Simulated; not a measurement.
**Al: response to strain**

Aim: deform Al (equal xx and yy strain of +2 %) and compute stress, forces and field gradients with LAPW, PAW and all-electron datasets made for the crystal.

Computed with an electronic-structure code (DFT PBEsol, scalar-relativistic, unless a step's input says otherwise).

### 1 The structure to begin with

Symmetry: Fm-3m, No. 225, cubic system. Conventional cell: a = 4.048 Å, b = 4.048 Å, c = 4.048 Å, α = 90.00°, β = 90.00°, γ = 90.00°. Al (site symmetry m-3m) is surrounded by 12 Al at 2.86 Å.

As a file:

```xyz
1
Lattice="0.0000 2.0240 2.0240 2.0240 0.0000 2.0240 2.0240 2.0240 0.0000" Properties=species:S:1:pos:R:3 pbc="T T T"
Al    0.0000    0.0000    0.0000
```

### 2 After the deformation

Space group Fm-3m before, I4/mmm after.

### 3 All-electron LAPW

The input, input.yaml:

```yaml
crystal:
  lattice:
    - [0.0, 2.0644596, 2.02398]
    - [2.0644596, 0.0, 2.02398]
    - [2.0644596, 2.0644596, 0.0]
  atoms:
    - { symbol: Al, position: [0.0, 0.0, 0.0] }
kpoints:
  mp_grid: { grid: [14, 14, 14] }
  band_path:
    path:
      - [0.0, 0.0, 0.0]
      - [0.0, 0.5, 0.5]
      - [0.25, 0.75, 0.5]
      - [0.0, 0.5, 0.0]
      - [0.0, 0.0, 0.0]
      - [0.5, 0.5, 0.0]
      - [0.38005, 0.61995, 0.0]
      - [-0.38005, 0.38005, 0.0]
      - [0.0, 0.0, 0.0]
    npoints: 5
scf:
  occupations: { method: fermi_dirac, width: 0.05 }
hamiltonian:
  xc: pbesol
  pseudopotentials: { kind: all_electron, lapw: { basis_error: 0.001 } }
output:
  forces: true
  stress: true
  eigenvalues: true
```

The run is started by

```bash
$ dft run input.yaml --threads 1 --pin off --max-ram 3072MiB --backend cpu --events-out ev --progress --plain --runs-dir out
```

What it wrote (excerpt; [...] marks lines left out):

```text
LAPW: plane waves up to 5.761 Å⁻¹, error target 1.0e-3 eV per atom; small_component_spin mean_spin; Al in spheres of 1.446 Å, 11 of its electrons in bands, Dirac shells []
[...]
Pseudopotentials: kind: all_electron
Pseudopotential: Al, LAPW, valence charge 11, Koelling and Harmon's equation, gaussian nucleus
Functional definition: PBEsol
[...]
Crystal: 1 atoms, lattice volume = 17.252 Å³
Basis set: ecut = 126.4413834048942 eV, 59 PW (Γ), exchange–correlation at level 2
Bands: 10, of which v1, the nominal top of the filled ones, is band 6 counted from 1 (5 counted from 0)
Symmetry: 16 space group operations
Space group: I4/mmm (ITA 139), of the structure as read, at distance tolerance 2.6e-5 Å
k-points: 244 of 2744
[...]
SCF iter   1: F=—  HF=-6594.582745 eV  |F-HF|=—  |Δ(HF+E_count)|=         —  Δρ=1.04e-2  dr2=1.07e-2  ethr=9.65e-5  ⟨swp⟩=3.3  Hψ=18804  notcnv=0
[...]
SCF iter   5: F=-6594.555491 eV  HF=-6594.555491 eV  |F-HF|=1.57e-9  |Δ(HF+E_count)|=   2.27e-9  Δρ=1.44e-6  dr2=1.33e-10  ethr=5.33e-9  ⟨swp⟩=2.0  Hψ=6731  notcnv=0
[...]
NSCF: frozen V_eff on 41 k-points
SCF converged after 5 iterations
Free energy (F): -6594.555491 eV
[...]
E sigma→0 (E₀):  -6594.553152 eV
Entropy (-TS):   -0.004677 eV (-4.677 meV/atom)
Fermi energy:    9.210838 eV
[...]
--- Forces (eV/Å), atoms counted from 1 ---
  atom   1  Al    -0.00000000     0.00000000     0.00000000
[...]
--- Stress (GPa, compression-positive) ---
       -4.771058       0.000000       0.000000
        0.000000      -4.771058       0.000000
        0.000000       0.000000      -4.221674
  P = ⅓ Tr σ = -4.5879 GPa (-45.879 kbar)
--- Band table (eV; the first three rows and the last of 244) ---
  k-point 0: bands = ["-93.8921", "-55.5638", "-55.5638", "-55.5629", "-1.5946", "21.5240", "21.5240", "21.7308", "22.6954", "22.7554"]
[...]
```

It took 6.3 s on 1 thread of Arm Neoverse V1, shared host; peak memory 0.24 GiB.

Read from it: pressure -4.59 GPa; no gap.

### 4 Frozen-core PAW

The input, input.yaml:

```yaml
crystal:
  lattice:
    - [0.0, 2.0644596, 2.02398]
    - [2.0644596, 0.0, 2.02398]
    - [2.0644596, 2.0644596, 0.0]
  atoms:
    - { symbol: Al, position: [0.0, 0.0, 0.0] }
kpoints:
  mp_grid: { grid: [14, 14, 14] }
scf:
  occupations: { method: fermi_dirac, width: 0.05 }
hamiltonian:
  xc: pbesol
  pseudopotentials: { kind: paw }
output:
  forces: true
  stress: true
  eigenvalues: true
  efg: { contact_densities: true }
```

The run is started by

```bash
$ dft run input.yaml --threads 1 --pin off --max-ram 3072MiB --backend cpu --events-out ev --progress --plain --runs-dir out
```

What it wrote (excerpt; [...] marks lines left out):

```text
[...]
Pseudopotentials: kind: paw
Pseudopotential: Al, paw, valence charge 3, recommended cutoff 420 eV (normal)
Functional definition: PBEsol
[...]
Crystal: 1 atoms, lattice volume = 17.252 Å³
Basis set: ecut = 420 eV, 331 PW (Γ), exchange–correlation on 40×40×40 points (8 copies of the dense FFT grid, shifted against one another)
Bands: 6, of which v1, the nominal top of the filled ones, is band 2 counted from 1 (1 counted from 0)
Symmetry: 16 space group operations
Space group: I4/mmm (ITA 139), of the structure as read, at distance tolerance 2.6e-5 Å
k-points: 244 of 2744
[...]
SCF iter   1: F=—  HF=-524.525251 eV  |F-HF|=—  |Δ(HF+E_count)|=         —  Δρ=6.18e-4  dr2=2.95e-5  ethr=1.77e-3  ⟨swp⟩=4.8  Hψ=12900  notcnv=0
[...]
SCF iter   6: F=-524.525280 eV  HF=-524.525280 eV  |F-HF|=5.68e-13  |Δ(HF+E_count)|=  1.56e-11  Δρ=7.11e-8  dr2=1.07e-12  ethr=1.45e-12  ⟨swp⟩=1.8  Hψ=4836  notcnv=0
[...]
SCF converged after 6 iterations
Free energy (F): -524.525280 eV
[...]
E sigma→0 (E₀):  -524.522939 eV
Entropy (-TS):   -0.004682 eV (-4.682 meV/atom)
Fermi energy:    7.408716 eV
[...]
--- Forces (eV/Å), atoms counted from 1 ---
  atom   1  Al    -0.00000000     0.00000000     0.00000000
[...]
--- Stress (GPa, compression-positive) ---
       -4.788449       0.000000       0.000000
        0.000000      -4.788449      -0.000000
        0.000000       0.000000      -4.236625
  P = ⅓ Tr σ = -4.6045 GPa (-46.045 kbar)
--- PAW observables at the nuclei: V_zz in 10²¹ V/m², potentials from the cell's mean, atoms counted from 1 ---
  atom   1  Al V_zz =    -0.064450   η = 0.0000   by run symmetry: allowed
            electrostatic potential = -1228.775410 V   contact ρ = 10045.710705 e/Å³
--- Band table (eV; the first three rows and the last of 244) ---
  k-point 0: bands = ["-3.3893", "19.6394", "19.6394", "19.8467", "20.8937", "20.9536"]
[...]
```

Run time: 2.2 s. Hardware: 1 thread of Arm Neoverse V1, shared host; peak memory 0.29 GiB.

In short: pressure -4.60 GPa; no gap; Vzz Al -0.06 (η = 0.00) (10²¹ V/m²).

### 5 Datasets made for this crystal

Edit input.yaml of step 4 so:

```diff
@@ -13,3 +13,3 @@
   xc: pbesol
-  pseudopotentials: { kind: paw }
+  pseudopotentials: { kind: all_electron, datasets: crystal }
 output:
```

The run is started by

```bash
$ dft run input.yaml --threads 1 --pin off --max-ram 3072MiB --backend cpu --events-out ev --progress --plain --runs-dir out
```

What it wrote (excerpt; [...] marks lines left out):

```text
[...]
Pseudopotentials: kind: all_electron
Pseudopotential: Al, paw, valence charge 3, recommended cutoff 140 eV (normal), Koelling and Harmon's equation, gaussian nucleus
Functional definition: PBEsol
[...]
Crystal: 1 atoms, lattice volume = 17.252 Å³
Basis set: ecut = 140 eV, 59 PW (Γ), exchange–correlation on 24×24×24 points (8 copies of the dense FFT grid, shifted against one another)
Bands: 6, of which v1, the nominal top of the filled ones, is band 2 counted from 1 (1 counted from 0)
Symmetry: 16 space group operations
Space group: I4/mmm (ITA 139), of the structure as read, at distance tolerance 2.6e-5 Å
k-points: 244 of 2744
[...]
SCF iter   1: F=—  HF=-6594.535729 eV  |F-HF|=—  |Δ(HF+E_count)|=         —  Δρ=2.03e-2  dr2=6.56e-2  ethr=1.87e-3  ⟨swp⟩=2.7  Hψ=8925  notcnv=0
[...]
In the spheres:  the bands' charges fall short by 5.2e-7 e at most (sound up to 1e-3)
Fermi energy:    9.210784 eV
[...]
  The terms above E_closure are by the made datasets' own strengths, without shells solved beside the bands.
--- Forces (eV/Å), atoms counted from 1 ---
  atom   1  Al     0.00000000     0.00000000    -0.00000000
[...]
--- Stress (GPa, compression-positive) ---
       -4.776500       0.000000       0.000000
        0.000000      -4.776500       0.000000
        0.000000      -0.000000      -4.226813
  P = ⅓ Tr σ = -4.5933 GPa (-45.933 kbar)
--- PAW observables at the nuclei: V_zz in 10²¹ V/m², potentials from the cell's mean, atoms counted from 1 ---
  atom   1  Al V_zz =    -0.063871   η = 0.0000   by run symmetry: allowed
            electrostatic potential = -1227.455305 V   contact ρ = 10051.784151 e/Å³
--- Band table (eV; the first three rows and the last of 244) ---
  k-point 0: bands = ["-1.5946", "21.5241", "21.5241", "21.7309"]
[...]
```

It took 6.2 s on 1 thread of Arm Neoverse V1, shared host; peak memory 0.26 GiB.

Read from it: pressure -4.59 GPa; no gap; Vzz Al -0.06 (η = 0.00) (10²¹ V/m²).

### 6 Stress and forces compared

Stress (GPa, compression positive):

```tsv
method	xx	yy	zz	yz	xz	xy
LAPW	-4.77	-4.77	-4.22	0.00	0.00	0.00
PAW	-4.79	-4.79	-4.24	0.00	0.00	0.00
crystal datasets	-4.78	-4.78	-4.23	0.00	0.00	0.00
```

| method | pressure (GPa) | Vzz Al (10²¹ V/m²) | SCF cycles, all passes |
| --- | --- | --- | --- |
| LAPW | -4.59 | – | 5 |
| PAW | -4.60 | -0.06 | 6 |
| crystal datasets | -4.59 | -0.06 | 5 |

### 7 Outcome

| quantity | value |
| --- | --- |
| pressure | LAPW -4.59, PAW -4.60, crystal datasets -4.59 GPa |
| largest shear or deviatoric stress (LAPW) | 0.37 GPa |

**Reading.** The largest part of the stress beyond the pressure is 0.37 GPa in size, in the zz component. No run of the undeformed cell stands beside it, so the pressure holds what the given cell had before the change. PAW: stress within 0.02 GPa of LAPW. Crystal datasets: stress within 0.01 GPa of LAPW.
